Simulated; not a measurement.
# CH₄Ge (singlet): one geometry, many settings, part 2 of 2

Gaussian basis; the settings change from run to run.

## Step 7: MP2 on RHF/cc-pVDZ

in.yaml

```yaml
crystal:
  periodic: [false, false, false]
  atoms:
    - {symbol: Ge, position_ang: [0.000000, -0.028531, 0.348760]}
    - {symbol: C, position_ang: [0.000000, 0.024796, -1.640235]}
    - {symbol: H, position_ang: [0.000000, 1.566562, 0.480764]}
    - {symbol: H, position_ang: [0.000000, -0.968678, -2.088296]}
    - {symbol: H, position_ang: [0.876161, 0.581392, -1.990831]}
    - {symbol: H, position_ang: [-0.876161, 0.581392, -1.990831]}
basis:
  gaussian: {orbitals: cc-pVDZ}
magnetization: {spin_polarized: false}
correlation: {method: mp2, electrons: outside_noble_gas}
output: {forces: true}
```

Launch:

```
$ dft run in.yaml --threads 1 --pin off --events-out ev --progress --plain --max-ram 2176MiB
```

Standard output:

```text
Functional definition: HF
  name "HF"
  cite "Fock, Z. Phys. 61, 126 (1930) doi:10.1007/BF01340294"
  parent pbe
  exchange = exact_x
  correlation = 0
632 factors; integrals over basis functions are off by at most 1.1e-3 eV
mean field evaluation 1: about -57563.9214 eV, gradient 2.2e1 eV
mean field evaluation 2: about -57563.9228 eV, gradient 2.2e1 eV
mean field evaluation 4: about -57565.3381 eV, gradient 2.0e0 eV
mean field evaluation 8: about -57565.3623 eV, gradient 6.1e-3 eV
mean field -57565.36227588 eV, -2115.4880444347 hartree, gradient 1.8e-6 eV, S^2 0.000000; 0 other end points of the search recorded, 0 dependent functions left out; unrestricted orbitals would lower it
mean field evaluation 16: about -57565.3904 eV, gradient 1.5e-1 eV
15 core orbitals not correlated: weight in the atoms' cores, before any rotation towards them, 0.999 or more for the frozen orbitals, at most 0.000 for the correlated occupied ones
reference -57565.36227588 eV, -2115.4880444347 hartree; 6, 6 occupied and 40, 40 virtual orbitals, 632 factors
second order -6.21000231 eV of doubles, -0.00000000 eV of singles
the calculation of the forces begins
Total energy: -57571.57227819 eV, -2115.7162578102 hartree
Atom 0 at     0.000000    -0.028531     0.348760 Å, force    -0.000000     0.083125     0.254755 eV/Å
Atom 1 at     0.000000     0.024796    -1.640235 Å, force    -0.000000    -0.039204     0.164015 eV/Å
Atom 2 at     0.000000     1.566562     0.480764 Å, force    -0.000000    -0.061351     0.016790 eV/Å
Atom 3 at     0.000000    -0.968678    -2.088296 Å, force     0.000000    -0.355910    -0.189614 eV/Å
Atom 4 at     0.876161     0.581392    -1.990831 Å, force     0.311672     0.186670    -0.122973 eV/Å
Atom 5 at    -0.876161     0.581392    -1.990831 Å, force    -0.311672     0.186670    -0.122973 eV/Å
Dipole moment:     0.000000     0.005486    -0.161690 e Å
```

Wall time 1.4 s (1 thread of Arm Neoverse V1, shared host).

## Step 8: CCSD/def2-SVP

Edit in.yaml of step 7 so:

```diff
@@ -10,5 +10,6 @@
 basis:
-  gaussian: {orbitals: cc-pVDZ}
+  gaussian: {orbitals: def2-SVP}
 magnetization: {spin_polarized: false}
-correlation: {method: mp2, electrons: outside_noble_gas}
-output: {forces: true}
+hamiltonian: {xc: {name: PBE}}
+correlation: {method: ccsd, electrons: valence}
+scf: {omitted_lower_state_checks: [cluster_reference]}
```

The command is unchanged.

Standard output:

```text
Functional definition: PBE
  name "PBE"
  cite "Perdew, Burke & Ernzerhof, Phys. Rev. Lett. 77, 3865 (1996) doi:10.1103/PhysRevLett.77.3865"
  parent pbe
  parameter kappa = 0.804
  parameter beta = 0.06672455060314922
  exchange = pbe_x(kappa = kappa, mu = beta*pi^2/3)
  correlation = pbe_c(beta = beta)
these checks for a lower state are left out or cut short: cluster_reference
671 factors; integrals over basis functions are off by at most 1.4e-3 eV
mean field evaluation 1: about -57593.1440 eV, gradient 5.7e1 eV
mean field evaluation 2: about -57593.1406 eV, gradient 5.7e1 eV
mean field evaluation 4: about -57600.4488 eV, gradient 1.1e1 eV
mean field evaluation 8: about -57600.9984 eV, gradient 1.6e-1 eV
mean field evaluation 16: about -57600.9974 eV, gradient 1.1e-5 eV
mean field -57600.99738159 eV, -2116.7976104152 hartree, gradient 1.9e-6 eV, S^2 0.000000; 0 other end points of the search recorded, 0 dependent functions left out
10 core orbitals not correlated: weight in the atoms' cores, before any rotation towards them, 1.000 or more for the frozen orbitals, at most 0.000 for the correlated occupied ones
reference -57557.53474065 eV, -2115.2003878207 hartree; 11, 11 occupied and 45, 45 virtual orbitals, 671 factors
second order -10.35763112 eV of doubles, -0.58516224 eV of singles
cycle   1  -10.65492427 eV  change    2.6e-1 eV  update   8.5e-2
cycle   2  -11.05180956 eV  change   -4.0e-1 eV  update   3.0e-2
cycle   3  -11.12011936 eV  change   -6.8e-2 eV  update   1.3e-2
cycle   4  -11.12284819 eV  change   -2.7e-3 eV  update   4.0e-3
cycle   5  -11.12269114 eV  change    1.6e-4 eV  update   1.4e-3
cycle   6  -11.12233198 eV  change    3.6e-4 eV  update   4.6e-4
cycle   7  -11.12233349 eV  change   -1.5e-6 eV  update   1.2e-4
cycle   8  -11.12235662 eV  change   -2.3e-5 eV  update   4.1e-5
cycle   9  -11.12235327 eV  change    3.4e-6 eV  update   1.3e-5
Total energy: -57568.65709392 eV, -2115.6091267642 hartree
Checks for a lower state left out: cluster_reference
```

Run time: 2.1 s. Hardware: 1 thread of Arm Neoverse V1, shared host.

From the report: correlation -11.1224 eV; T1 0.016; largest double amplitude 0.09. The orbitals are Kohn-Sham ones, so correlation energy and T1 don't compare with those on Hartree-Fock orbitals.

## Step 9: BCCD on RHF/def2-mTZVP

Edit in.yaml of step 8 so:

```diff
@@ -10,6 +10,4 @@
 basis:
-  gaussian: {orbitals: def2-SVP}
+  gaussian: {orbitals: def2-mTZVP}
 magnetization: {spin_polarized: false}
-hamiltonian: {xc: {name: PBE}}
-correlation: {method: ccsd, electrons: valence}
-scf: {omitted_lower_state_checks: [cluster_reference]}
+correlation: {method: bccd, electrons: outside_noble_gas}
```

The command is unchanged.

Standard output:

```text
Functional definition: HF
  name "HF"
  cite "Fock, Z. Phys. 61, 126 (1930) doi:10.1007/BF01340294"
  parent pbe
  exchange = exact_x
  correlation = 0
659 factors; integrals over basis functions are off by at most 1.1e-3 eV
mean field evaluation 1: about -57564.4508 eV, gradient 2.6e1 eV
mean field evaluation 2: about -57564.4510 eV, gradient 2.6e1 eV
mean field evaluation 4: about -57566.2865 eV, gradient 2.3e0 eV
mean field evaluation 8: about -57566.3168 eV, gradient 3.2e-4 eV
mean field evaluation 16: about -57566.3175 eV, gradient 2.3e-1 eV
mean field -57566.31680423 eV, -2115.5231227044 hartree, gradient 1.0e-6 eV, S^2 0.000000; 0 other end points of the search recorded, 0 dependent functions left out; unrestricted orbitals would lower it
15 core orbitals not correlated: weight in the atoms' cores, before any rotation towards them, 0.999 or more for the frozen orbitals, at most 0.000 for the correlated occupied ones
reference -57566.31680423 eV, -2115.5231227044 hartree; 6, 6 occupied and 46, 46 virtual orbitals, 659 factors
second order -5.71768113 eV of doubles, -0.00000000 eV of singles
cycle   1  -6.31029242 eV  change   -5.9e-1 eV  update   7.4e-2
cycle   2  -6.58947368 eV  change   -2.8e-1 eV  update   2.8e-2
cycle   3  -6.62854583 eV  change   -3.9e-2 eV  update   1.1e-2
cycle   4  -6.62914854 eV  change   -6.0e-4 eV  update   4.2e-3
cycle   5  -6.62791193 eV  change    1.2e-3 eV  update   1.3e-3
cycle   6  -6.62786955 eV  change    4.2e-5 eV  update   4.5e-4
cycle   7  -6.62776622 eV  change    1.0e-4 eV  update   1.5e-4
cycle   8  -6.62781381 eV  change   -4.8e-5 eV  update   4.6e-5
cycle   9  -6.62782149 eV  change   -7.7e-6 eV  update   1.7e-5
cycle  10  -6.62782186 eV  change   -3.7e-7 eV  update   5.6e-6
Total energy: -57572.94462609 eV, -2115.7666906655 hartree
```

It took 1.3 s on 1 thread of Arm Neoverse V1, shared host.

From the report: correlation -6.6278 eV; largest double amplitude 0.09.

## Step 10: BCCD on UHF/cc-pVDZ

Edit in.yaml of step 9 so:

```diff
@@ -10,4 +10,6 @@
 basis:
-  gaussian: {orbitals: def2-mTZVP}
-magnetization: {spin_polarized: false}
+  gaussian: {orbitals: cc-pVDZ}
+magnetization: {spin_polarized: true, initial_magnetization: 0}
 correlation: {method: bccd, electrons: outside_noble_gas}
+accuracy: high
+output: {forces: true}
```

Same command.

Standard output:

```text
Functional definition: HF
  name "HF"
  cite "Fock, Z. Phys. 61, 126 (1930) doi:10.1007/BF01340294"
  parent pbe
  exchange = exact_x
  correlation = 0
1379 factors; integrals over basis functions are off by at most 4.4e-9 eV
mean field evaluation 1: about -57563.8939 eV, gradient 1.5e1 eV
mean field evaluation 2: about -57563.9241 eV, gradient 1.5e1 eV
mean field evaluation 4: about -57565.3380 eV, gradient 1.4e0 eV
mean field evaluation 8: about -57565.3624 eV, gradient 8.7e-4 eV
mean field evaluation 16: about -57565.3881 eV, gradient 3.5e-1 eV
mean field evaluation 32: about -57565.3624 eV, gradient 1.5e-2 eV
mean field evaluation 64: about -57563.9525 eV, gradient 1.7e0 eV
mean field evaluation 96: about -57565.3291 eV, gradient 1.6e-1 eV
mean field -57565.39213661 eV, -2115.4891417961 hartree, gradient 7.7e-8 eV, S^2 0.235283; 6 other end points of the search recorded, 0 dependent functions left out
determinant -57565.39213661 eV, -2115.4891417961 hartree, with singles and doubles -57572.57544892 eV, -2115.7531236544 hartree
determinant -57563.74159071 eV, -2115.4284853530 hartree, with singles and doubles -57570.77084559 eV, -2115.6868057052 hartree
15 core orbitals not correlated: weight in the atoms' cores, before any rotation towards them, 0.999 or more for the frozen orbitals, at most 0.000 for the correlated occupied ones
reference -57565.39213661 eV, -2115.4891417961 hartree; 6, 6 occupied and 40, 40 virtual orbitals, 1379 factors
second order -6.07269766 eV of doubles, -0.00000000 eV of singles
cycle   1  -7.21726534 eV  change   -3.4e-2 eV  update   2.2e-2
cycle   2  -7.19837892 eV  change    1.9e-2 eV  update   1.2e-2
cycle   3  -7.18925196 eV  change    9.1e-3 eV  update   7.8e-3
cycle   4  -7.18982639 eV  change   -5.7e-4 eV  update   5.4e-3
cycle   5  -7.19211654 eV  change   -2.3e-3 eV  update   3.6e-3
cycle   6  -7.19193807 eV  change    1.8e-4 eV  update   1.9e-3
cycle   7  -7.19203289 eV  change   -9.5e-5 eV  update   7.2e-4
cycle   8  -7.19199939 eV  change    3.3e-5 eV  update   2.2e-4
cycle   9  -7.19200473 eV  change   -5.3e-6 eV  update   6.3e-5
cycle  10  -7.19200110 eV  change    3.6e-6 eV  update   2.1e-5
cycle  11  -7.19199492 eV  change    6.2e-6 eV  update   8.7e-6
cycle  12  -7.19199594 eV  change   -1.0e-6 eV  update   3.4e-6
cycle  13  -7.19199712 eV  change   -1.2e-6 eV  update   1.5e-6
cycle  14  -7.19199731 eV  change   -1.9e-7 eV  update   7.7e-7
cycle  15  -7.19199719 eV  change    1.2e-7 eV  update   3.9e-7
cycle  16  -7.19199711 eV  change    7.8e-8 eV  update   1.9e-7
cycle  17  -7.19199708 eV  change    3.5e-8 eV  update   5.6e-8
cycle  18  -7.19199715 eV  change   -6.8e-8 eV  update   3.1e-8
cycle  19  -7.19199714 eV  change    1.4e-9 eV  update   1.3e-7
cycle  20  -7.19199718 eV  change   -3.7e-8 eV  update   7.3e-8
cycle  21  -7.19199721 eV  change   -2.8e-8 eV  update   3.9e-8
cycle  22  -7.19199724 eV  change   -3.2e-8 eV  update   1.6e-8
cycle  23  -7.19199725 eV  change   -5.5e-9 eV  update   5.0e-9
cycle  24  -7.19199725 eV  change   -1.6e-9 eV  update   2.3e-9
cycle  25  -7.19199725 eV  change   4.2e-10 eV  update  9.6e-10
cycle  26  -7.19199725 eV  change   3.3e-10 eV  update  4.1e-10
the calculation of the forces begins
Total energy: -57572.58413386 eV, -2115.7534428201 hartree
Atom 0 at     0.000000    -0.028531     0.348760 Å, force    -0.000000    -0.010465     0.347922 eV/Å
Atom 1 at     0.000000     0.024796    -1.640235 Å, force     0.000000    -0.010666     0.138275 eV/Å
Atom 2 at     0.000000     1.566562     0.480764 Å, force     0.000000     0.034675     0.033925 eV/Å
Atom 3 at     0.000000    -0.968678    -2.088296 Å, force    -0.000000    -0.421266    -0.228561 eV/Å
Atom 4 at     0.876161     0.581392    -1.990831 Å, force     0.366419     0.203861    -0.145780 eV/Å
Atom 5 at    -0.876161     0.581392    -1.990831 Å, force    -0.366419     0.203861    -0.145780 eV/Å
Dipole moment:     0.000000    -0.004265    -0.149646 e Å
```

Run time: 27 s. Hardware: 1 thread of Arm Neoverse V1, shared host; peak memory 0.49 GiB.

From the report: ⟨S²⟩ of the determinant 0.235 (pure singlet: 0.00); correlation -7.1920 eV; largest double amplitude 0.09.

## Step 11: The runs in one table

| level | correlated | functions | energy (eV) | time |
| --- | --- | --- | --- | --- |
| HF/def2-mTZVP |  | 67 | -57566.3168 | 0.84 s |
| BCCD(T) on RHF/cc-pVDZ | valence | 61 | -57573.3006 | 1.5 s |
| MP2 on UHF/def2-SVP | outside noble gas | 66 | -57564.3348 | 2.8 s |
| BCCD(T) on UHF/cc-pVDZ | outside noble gas | 61 | -57572.7801 | 6 s |
| BCCD on UHF/cc-pVDZ | outside noble gas | 61 | -57572.5840 | 11 s |
| MP2 on RHF/cc-pVDZ | outside noble gas | 61 | -57571.5723 | 1.4 s |
| CCSD/def2-SVP (on PBE orbitals) | valence | 66 | -57568.6571 | 2.1 s |
| BCCD on RHF/def2-mTZVP | outside noble gas | 67 | -57572.9446 | 1.3 s |
| BCCD on UHF/cc-pVDZ | outside noble gas | 61 | -57572.5841 | 27 s |

## Step 12: Outcome

This closing draws on all 2 parts.

```
quantity                      value
    runs                          9
quickest      HF/def2-mTZVP, 0.84 s
 slowest  BCCD on UHF/cc-pVDZ, 27 s
```

Total energies in different bases, with other cores or another treatment of relativity can't be set against each other. BCCD on UHF/cc-pVDZ took 32 times as long as HF/def2-mTZVP; the jobs differ in more than the method.
